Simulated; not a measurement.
**ScCuO2: a relaxation**

Aim: relax the cell and atoms of ScCuO2.

Method: DFT PBE+U, scalar-relativistic, plane waves, PAW.

**1. The structure to begin with**

Symmetry: R-3m, No. 166, trigonal system. The conventional cell has a = 3.215 Å, b = 3.215 Å, c = 17.089 Å, α = 90.00°, β = 90.00°, γ = 120.00°. Around Sc (site symmetry -3m) lie 6 O at 2.13 Å. Cu (site symmetry -3m) has 2 O at 1.80 Å as nearest neighbours. Around O (site symmetry 3m) lie 1 Cu at 1.80 Å and 3 Sc at 2.13 Å.

Coordinates:

```
CELL_PARAMETERS angstrom
1.60775 0.92823 5.69633
-1.60775 0.92823 5.69633
0.00000 -1.85647 5.69633
ATOMIC_POSITIONS crystal
Sc 0.50000 0.50000 0.50000
Cu 0.00000 0.00000 0.00000
O 0.10520 0.10520 0.10520
O 0.89480 0.89480 0.89480
```

The structure comes from the Crystallography Open Database.

**2. Probe: one point at the start**

input.yaml

```yaml
crystal:
  lattice:
    - [1.6077489855, 0.9282343096, 5.69633]
    - [-1.6077489855, 0.9282343096, 5.69633]
    - [0.0, -1.8564686191, 5.69633]
  atoms:
    - { symbol: Sc, position: [0.5, 0.5, 0.5] }
    - { symbol: Cu, position: [0.0, 0.0, 0.0], spin: 1.0 }
    - { symbol: O, position: [0.1052, 0.1052, 0.1052] }
    - { symbol: O, position: [0.8948, 0.8948, 0.8948] }
basis:
  ecutwfc: 420
kpoints:
  mp_grid: { grid: [6, 6, 6] }
hamiltonian:
  xc: pbe
  hubbard: { sites: [{ species: Cu, l: d, u_eff: 4.0 }] }
scf:
  occupations: { method: gaussian, width: 0.1 }
  lower_state_search: "off"
output:
  forces: true
  stress: true
  eigenvalues: true
  populations: true
magnetization:
  spin_polarized: true
```

Command:

```sh
dft run input.yaml --threads 2 --pin off --max-ram 5120MiB --backend cpu --events-out ev --progress --plain --runs-dir out
```

Log (excerpt; [...] marks lines left out):

```text
Warning: RAYON_NUM_THREADS=2 ignored (pool sized by the plan → 2); use --threads N
[...]
Sc: projections on atomic orbitals take those of the free atom [Ne] 3s2 3p6 3d1 4s2, of charge +0.00 (hamiltonian.pseudopotentials.projection_atoms); the dataset's partial waves leave at most 3.7e-7 of an orbital's norm unspanned inside its sphere
Cu: projections on atomic orbitals take those of the free atom [Ne] 3s2 3p6 3d10 4s1, of charge +0.00 (hamiltonian.pseudopotentials.projection_atoms); the dataset's partial waves leave at most 2.0e-6 of an orbital's norm unspanned inside its sphere
O: projections on atomic orbitals take those of the free atom [He] 2s2 2p4, of charge +0.00 (hamiltonian.pseudopotentials.projection_atoms); the dataset's partial waves leave at most 1.9e-8 of an orbital's norm unspanned inside its sphere
[...]
Pseudopotentials: kind: paw
[...]
WARN: the starting moments were not kept: the SCF closed with an absolute magnetisation of 6.4e-6 μB, where they sum to 1 μB in size (1 site). That is at most 0.1 of that sum. Measured as dr2_m measures the in/out step, that magnetisation stands 1.3e-11 eV from none, at or under the [...]
Free energy (F): -9899.777224 eV
[...]
E sigma→0 (E₀):  -9899.777224 eV
Fermi energy:    10.291008 eV
[...]
--- Forces (eV/Å), atoms counted from 1 ---
  atom   1  Sc    -0.00000000     0.00000000     0.00000000
  atom   2  Cu    -0.00000000     0.00000000     0.00000000
  atom   3  O     -0.00000000     0.00000000     1.26280539
  atom   4  O      0.00000000    -0.00000000    -1.26280539
[...]
--- Stress (GPa, compression-positive) ---
        0.964936       0.000000       0.000000
        0.000000       0.964936       0.000000
        0.000000       0.000000       9.846846
  P = ⅓ Tr σ = 3.9256 GPa (39.256 kbar)
--- Band table (eV; the first three rows and the last of 64) ---
[... band rows left out ...]
[...]
Occupation matrices written to <dir>
--- Löwdin populations: 4 sites ---
  site symbol       q [e]    m [muB]
     0     Sc      9.8466    -0.0000
     1     Cu     18.4213    -0.0000
     2      O      6.8005     0.0000
     3      O      6.8005     0.0000
  spilling = 0.003120 (of n_electrons = 42.000000)
```

Wall time 6.2 s (2 threads of Arm Neoverse V1, shared host); peak memory 0.43 GiB.

Site by site:

| atom | Löwdin electrons |
| --- | --- |
| Sc1 | 9.85 |
| Cu2 | 18.42 |
| O3 | 6.80 |
| O4 | 6.80 |

The probe gives pressure 3.9 GPa, largest force 1.26 eV/Å, gap on this mesh 2.74 eV. 

(Continued in part 2 of 3.)
